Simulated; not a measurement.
# The vanadium atom (quartet): density functionals in def2-TZVP

Aim: run the vanadium atom (quartet) with a set of functionals in one basis and compare levels, spin and time.

The runs use an electronic-structure code, Gaussian basis; def2-TZVP, all electrons in the functionals, frozen cores in the correlation of double hybrids and RPA.

Plan: SPW92, PBE, BLYP, revPBE, r2SCAN, B97M-V, PBE0, B3LYP, r2SCANh, r2SCAN0, BHLYP, CAM-B3LYP, wB97X-V, wB97M-V, HSE06, B2PLYP, PBE-QIDH, RPA-PBE.

4 further runs of the same task are left out: 4 for a known fault of the program.

### Step 1. The atom

A free atom, in its lowest state of this spin that the program finds.

1 atom, charge 0, spin multiplicity 4.

No dispersion term is added; B97M-V, wB97X-V, wB97M-V hold VV10 nonlocal correlation. B3LYP takes the VWN-RPA correlation. HSE06 is the plane-wave form.

### Step 2. SPW92 (unrestricted)

in.yaml

```yaml
crystal:
  periodic: [false, false, false]
  atoms:
    - {symbol: V, position_ang: [0.000000, 0.000000, 0.000000]}
basis:
  gaussian: {orbitals: def2-TZVP}
magnetization: {spin_polarized: true, initial_magnetization: 3}
hamiltonian: {xc: {name: SPW92}}
```

The run is started by

```bash
$ dft run in.yaml --threads 1 --pin off --events-out ev --progress --plain --max-ram 2393MiB
```

Log:

```text
Functional definition: SPW92
  name "SPW92"
  cite "Dirac, Proc. Camb. Phil. Soc. 26, 376 (1930) doi:10.1017/S0305004100016108"
  cite "Slater, Phys. Rev. 81, 385 (1951) doi:10.1103/PhysRev.81.385"
  cite "Perdew & Wang, Phys. Rev. B 45, 13244 (1992) doi:10.1103/PhysRevB.45.13244"
  exchange = slater_x
  correlation = pw_c
419 factors; their error is unknown
mean field evaluation 1: about -25605.5109 eV, gradient 7.1e1 eV
mean field evaluation 2: about -25506.9920 eV, gradient 1.5e2 eV
mean field evaluation 4: about -25623.6279 eV, gradient 1.6e1 eV
mean field evaluation 8: about -25623.5946 eV, gradient 1.5e1 eV
mean field evaluation 16: about -25625.3960 eV, gradient 6.1e-2 eV
mean field evaluation 32: about -25621.0171 eV, gradient 2.5e1 eV
mean field evaluation 64: about -25625.3960 eV, gradient 2.8e-2 eV
mean field evaluation 96: about -25625.3944 eV, gradient 1.7e-1 eV
mean field evaluation 128: about -25625.3961 eV, gradient 7.4e-2 eV
mean field evaluation 160: about -25624.6831 eV, gradient 4.7e0 eV
mean field -25625.39604865 eV, -941.7159352708 hartree, gradient 2.5e-6 eV, S^2 4.341249; 6 other end points of the search recorded, 0 dependent functions left out
reference -25625.39607241 eV, -941.7159361438 hartree; 13, 10 occupied and 32, 35 virtual orbitals, 419 factors
Total energy: -25625.39607241 eV, -941.7159361438 hartree
```

It took 5 s on 1 thread of AMD EPYC 7R43, shared host.

From the report: ⟨S²⟩ of the determinant 4.341 (pure quartet: 3.75). The determinant is far from a pure spin state, so its energy mixes those of several spin states (harmless only where they are near-degenerate, as at dissociation).

### Step 3. PBE (unrestricted)

in.yaml: that of step 2 with these lines changed.

```diff
@@ -7,2 +7,3 @@
 magnetization: {spin_polarized: true, initial_magnetization: 3}
-hamiltonian: {xc: {name: SPW92}}
+hamiltonian: {xc: {name: PBE}}
+output: {orbitals: {seedname: orbitals}}
```

Launched as before.

Log, cut to the lines that bear on the results:

```text
Functional definition: PBE
  name "PBE"
  cite "Perdew, Burke & Ernzerhof, Phys. Rev. Lett. 77, 3865 (1996) doi:10.1103/PhysRevLett.77.3865"
  parent pbe
[...]
419 factors; their error is unknown
[...]
mean field -25678.00657716 eV, -943.6493365326 hartree, gradient 3.6e-6 eV, S^2 4.335229; 7 other end points of the search recorded, 0 dependent functions left out
reference -25678.00660313 eV, -943.6493374871 hartree; 13, 10 occupied and 32, 35 virtual orbitals, 419 factors
Total energy: -25678.00660313 eV, -943.6493374871 hartree
```

It took 11 s on 1 thread of AMD EPYC 7R43, shared host.

From the report: ⟨S²⟩ of the determinant 4.335 (pure quartet: 3.75). The determinant is far from a pure spin state, so its energy mixes those of several spin states (harmless only where they are near-degenerate, as at dissociation).

### Step 4. BLYP (unrestricted)

in.yaml: that of step 3 with these lines changed.

```diff
@@ -7,3 +7,2 @@
 magnetization: {spin_polarized: true, initial_magnetization: 3}
-hamiltonian: {xc: {name: PBE}}
-output: {orbitals: {seedname: orbitals}}
+hamiltonian: {xc: {name: BLYP}}
```

Same command.

Log, cut to the lines that bear on the results:

```text
Functional definition: BLYP
  name "BLYP"
  cite "Becke, Phys. Rev. A 38, 3098 (1988) doi:10.1103/PhysRevA.38.3098"
  cite "Lee, Yang & Parr, Phys. Rev. B 37, 785 (1988) doi:10.1103/PhysRevB.37.785"
[...]
419 factors; their error is unknown
[...]
mean field -25685.42966645 eV, -943.9221300325 hartree, gradient 6.0e-6 eV, S^2 4.251374; 3 other end points of the search recorded, 0 dependent functions left out
reference -25685.42985813 eV, -943.9221370765 hartree; 13, 10 occupied and 32, 35 virtual orbitals, 419 factors
Total energy: -25685.42985813 eV, -943.9221370765 hartree
```

Run time: 23 s. Hardware: 1 thread of AMD EPYC 7R43, shared host.

From the report: ⟨S²⟩ of the determinant 4.251 (pure quartet: 3.75). The determinant is far from a pure spin state, so its energy mixes those of several spin states (harmless only where they are near-degenerate, as at dissociation).

### Step 5. revPBE (unrestricted)

in.yaml: that of step 4 with these lines changed.

```diff
@@ -7,2 +7,2 @@
 magnetization: {spin_polarized: true, initial_magnetization: 3}
-hamiltonian: {xc: {name: BLYP}}
+hamiltonian: {xc: {name: revPBE}}
```

Launched as before.

Log, cut to the lines that bear on the results:

```text
Functional definition: revPBE
  name "revPBE"
  cite "Zhang & Yang, Phys. Rev. Lett. 80, 890 (1998) doi:10.1103/PhysRevLett.80.890"
  cite "Perdew, Burke & Ernzerhof, Phys. Rev. Lett. 77, 3865 (1996) doi:10.1103/PhysRevLett.77.3865"
[...]
419 factors; their error is unknown
[...]
mean field -25681.64512719 eV, -943.7830507798 hartree, gradient 2.9e-6 eV, S^2 4.361613; 7 other end points of the search recorded, 0 dependent functions left out
reference -25681.64515963 eV, -943.7830519723 hartree; 13, 10 occupied and 32, 35 virtual orbitals, 419 factors
Total energy: -25681.64515963 eV, -943.7830519723 hartree
```

Wall time 10 s (1 thread of AMD EPYC 7R43, shared host).

From the report: ⟨S²⟩ of the determinant 4.362 (pure quartet: 3.75). The determinant is far from a pure spin state, so its energy mixes those of several spin states (harmless only where they are near-degenerate, as at dissociation).

### Step 6. r2SCAN (unrestricted)

in.yaml: that of step 5 with these lines changed.

```diff
@@ -7,2 +7,2 @@
 magnetization: {spin_polarized: true, initial_magnetization: 3}
-hamiltonian: {xc: {name: revPBE}}
+hamiltonian: {xc: {name: r2SCAN}}
```

The command is unchanged.

Log, cut to the lines that bear on the results:

```text
Functional definition: r2SCAN
  name "r2SCAN"
  cite "Furness, Kaplan, Ning, Perdew & Sun, J. Phys. Chem. Lett. 11, 8208 (2020) doi:10.1021/acs.jpclett.0c02405"
  cite "Furness, Kaplan, Ning, Perdew & Sun, J. Phys. Chem. Lett. 11, 9248 (2020) doi:10.1021/acs.jpclett.0c03077"
  parent r2scan
[...]
419 factors; their error is unknown
[...]
mean field -25683.55808975 eV, -943.8533508575 hartree, gradient 5.9e-6 eV, S^2 4.278308; 1 other end points of the search recorded, 0 dependent functions left out
reference -25683.55811229 eV, -943.8533516857 hartree; 13, 10 occupied and 32, 35 virtual orbitals, 419 factors
Total energy: -25683.55811229 eV, -943.8533516857 hartree
```

It took 22 s on 1 thread of AMD EPYC 7R43, shared host.

From the report: ⟨S²⟩ of the determinant 4.278 (pure quartet: 3.75). The determinant is far from a pure spin state, so its energy mixes those of several spin states (harmless only where they are near-degenerate, as at dissociation).

### Step 7. B97M-V (unrestricted)

in.yaml: that of step 6 with these lines changed.

```diff
@@ -7,2 +7,2 @@
 magnetization: {spin_polarized: true, initial_magnetization: 3}
-hamiltonian: {xc: {name: r2SCAN}}
+hamiltonian: {xc: {name: B97M-V}}
```

The command is unchanged.

Log, cut to the lines that bear on the results:

```text
Functional definition: B97M-V
  name "B97M-V"
  cite "Mardirossian & Head-Gordon, J. Chem. Phys. 142, 074111 (2015) doi:10.1063/1.4907719"
  cite "Becke, J. Chem. Phys. 107, 8554 (1997) doi:10.1063/1.475007"
  cite "Vydrov & Van Voorhis, J. Chem. Phys. 133, 244103 (2010) doi:10.1063/1.3521275"
  # Of w^i u^j: cxij and so on, Table III.
[...]
  gx(w, u) = cx00 + cx01*u + cx02*u^2 + (cx10 + cx11*u)*w
  gss(w, u) = css00 + css02*u^2 + css10*w + (css32*w^3 + css42*w^4)*u^2
  gos(w, u) = cos00 + cos01*u + cos03*u^3 + cos10*w + cos32*w^3*u^2
[...]
      + integral(e_c_pw_mod_opposite_spin*gos(b97_w_opposite, b97_u_opposite)) + vv10(b, c)
419 factors; their error is unknown
[...]
mean field -25678.13532312 eV, -943.6540678594 hartree, gradient 7.6e-6 eV, S^2 3.995427; 6 other end points of the search recorded, 0 dependent functions left out
reference -25678.13536038 eV, -943.6540692288 hartree; 13, 10 occupied and 32, 35 virtual orbitals, 419 factors
Total energy: -25678.13536038 eV, -943.6540692288 hartree
```

Wall time 30 s (1 thread of AMD EPYC 7R43, shared host).

From the report: ⟨S²⟩ of the determinant 3.995 (pure quartet: 3.75).

### Step 8. PBE0 (unrestricted)

in.yaml: that of step 7 with these lines changed.

```diff
@@ -7,2 +7,3 @@
 magnetization: {spin_polarized: true, initial_magnetization: 3}
-hamiltonian: {xc: {name: B97M-V}}
+hamiltonian: {xc: {name: PBE0}}
+output: {orbitals: {seedname: orbitals}}
```

Launched as before.

Log, cut to the lines that bear on the results:

```text
Functional definition: PBE0
  name "PBE0"
  cite "Adamo & Barone, J. Chem. Phys. 110, 6158 (1999) doi:10.1063/1.478522"
  cite "Perdew, Burke & Ernzerhof, Phys. Rev. Lett. 77, 3865 (1996) doi:10.1103/PhysRevLett.77.3865"
  parent pbe
[...]
273 factors; integrals over basis functions are off by at most 1.1e-4 eV
[...]
mean field -25678.84308667 eV, -943.6800776901 hartree, gradient 2.8e-6 eV, S^2 4.069578; 38 other end points of the search recorded, 0 dependent functions left out
reference -25678.84310593 eV, -943.6800783978 hartree; 13, 10 occupied and 32, 35 virtual orbitals, 273 factors
Total energy: -25678.84310593 eV, -943.6800783978 hartree
```

It took 34 s on 1 thread of AMD EPYC 7R43, shared host.

From the report: ⟨S²⟩ of the determinant 4.070 (pure quartet: 3.75).

### Step 9. B3LYP (unrestricted)

in.yaml: that of step 8 with these lines changed.

```diff
@@ -7,3 +7,2 @@
 magnetization: {spin_polarized: true, initial_magnetization: 3}
-hamiltonian: {xc: {name: PBE0}}
-output: {orbitals: {seedname: orbitals}}
+hamiltonian: {xc: {name: B3LYP}}
```

Same command.

Log, cut to the lines that bear on the results:

```text
Functional definition: B3LYP
  name "B3LYP"
  cite "Stephens, Devlin, Chabalowski & Frisch, J. Phys. Chem. 98, 11623 (1994) doi:10.1021/j100096a001"
  cite "Becke, Phys. Rev. A 38, 3098 (1988) doi:10.1103/PhysRevA.38.3098"
  cite "Lee, Yang & Parr, Phys. Rev. B 37, 785 (1988) doi:10.1103/PhysRevB.37.785"
  cite "Vosko, Wilk & Nusair, Can. J. Phys. 58, 1200 (1980) doi:10.1139/p80-159"
[...]
273 factors; integrals over basis functions are off by at most 1.1e-4 eV
[...]
mean field -25685.17872511 eV, -943.9129081085 hartree, gradient 1.4e-6 eV, S^2 4.014066; 15 other end points of the search recorded, 0 dependent functions left out
reference -25685.17886910 eV, -943.9129133999 hartree; 13, 10 occupied and 32, 35 virtual orbitals, 273 factors
Total energy: -25685.17886910 eV, -943.9129133999 hartree
```

Run time: 20 s. Hardware: 1 thread of AMD EPYC 7R43, shared host.

From the report: ⟨S²⟩ of the determinant 4.014 (pure quartet: 3.75).

### Step 10. r2SCANh (unrestricted)

in.yaml: that of step 9 with these lines changed.

```diff
@@ -7,2 +7,2 @@
 magnetization: {spin_polarized: true, initial_magnetization: 3}
-hamiltonian: {xc: {name: B3LYP}}
+hamiltonian: {xc: {name: r2SCANh}}
```

Launched as before.

Log, cut to the lines that bear on the results:

```text
Functional definition: r2SCANh
  name "r2SCANh"
  cite "Bursch, Neugebauer, Ehlert & Grimme, J. Chem. Phys. 156, 134105 (2022) doi:10.1063/5.0086040"
  cite "Furness, Kaplan, Ning, Perdew & Sun, J. Phys. Chem. Lett. 11, 8208 (2020) doi:10.1021/acs.jpclett.0c02405"
  cite "Furness, Kaplan, Ning, Perdew & Sun, J. Phys. Chem. Lett. 11, 9248 (2020) doi:10.1021/acs.jpclett.0c03077"
  parent r2scan
[...]
273 factors; integrals over basis functions are off by at most 1.1e-4 eV
[...]
mean field -25683.38867358 eV, -943.8471249278 hartree, gradient 8.4e-6 eV, S^2 4.177055; 10 other end points of the search recorded, 0 dependent functions left out
reference -25683.38869388 eV, -943.8471256740 hartree; 13, 10 occupied and 32, 35 virtual orbitals, 273 factors
Total energy: -25683.38869388 eV, -943.8471256740 hartree
```

Run time: 35 s. Hardware: 1 thread of AMD EPYC 7R43, shared host.

From the report: ⟨S²⟩ of the determinant 4.177 (pure quartet: 3.75).

### Step 11. r2SCAN0 (unrestricted)

in.yaml: that of step 10 with these lines changed.

```diff
@@ -7,2 +7,2 @@
 magnetization: {spin_polarized: true, initial_magnetization: 3}
-hamiltonian: {xc: {name: r2SCANh}}
+hamiltonian: {xc: {name: r2SCAN0}}
```

The command is unchanged.

Log, cut to the lines that bear on the results:

```text
Functional definition: r2SCAN0
  name "r2SCAN0"
  cite "Bursch, Neugebauer, Ehlert & Grimme, J. Chem. Phys. 156, 134105 (2022) doi:10.1063/5.0086040"
  cite "Furness, Kaplan, Ning, Perdew & Sun, J. Phys. Chem. Lett. 11, 8208 (2020) doi:10.1021/acs.jpclett.0c02405"
  cite "Furness, Kaplan, Ning, Perdew & Sun, J. Phys. Chem. Lett. 11, 9248 (2020) doi:10.1021/acs.jpclett.0c03077"
  parent r2scan
[...]
273 factors; integrals over basis functions are off by at most 1.1e-4 eV
[...]
mean field -25683.18208687 eV, -943.8395330062 hartree, gradient 9.0e-6 eV, S^2 3.991410; 5 other end points of the search recorded, 0 dependent functions left out
reference -25683.18210337 eV, -943.8395336127 hartree; 13, 10 occupied and 32, 35 virtual orbitals, 273 factors
Total energy: -25683.18210337 eV, -943.8395336127 hartree
```

Run time: 14 s. Hardware: 1 thread of AMD EPYC 7R43, shared host.

From the report: ⟨S²⟩ of the determinant 3.991 (pure quartet: 3.75).

(Part 1 of 2 ends here.)
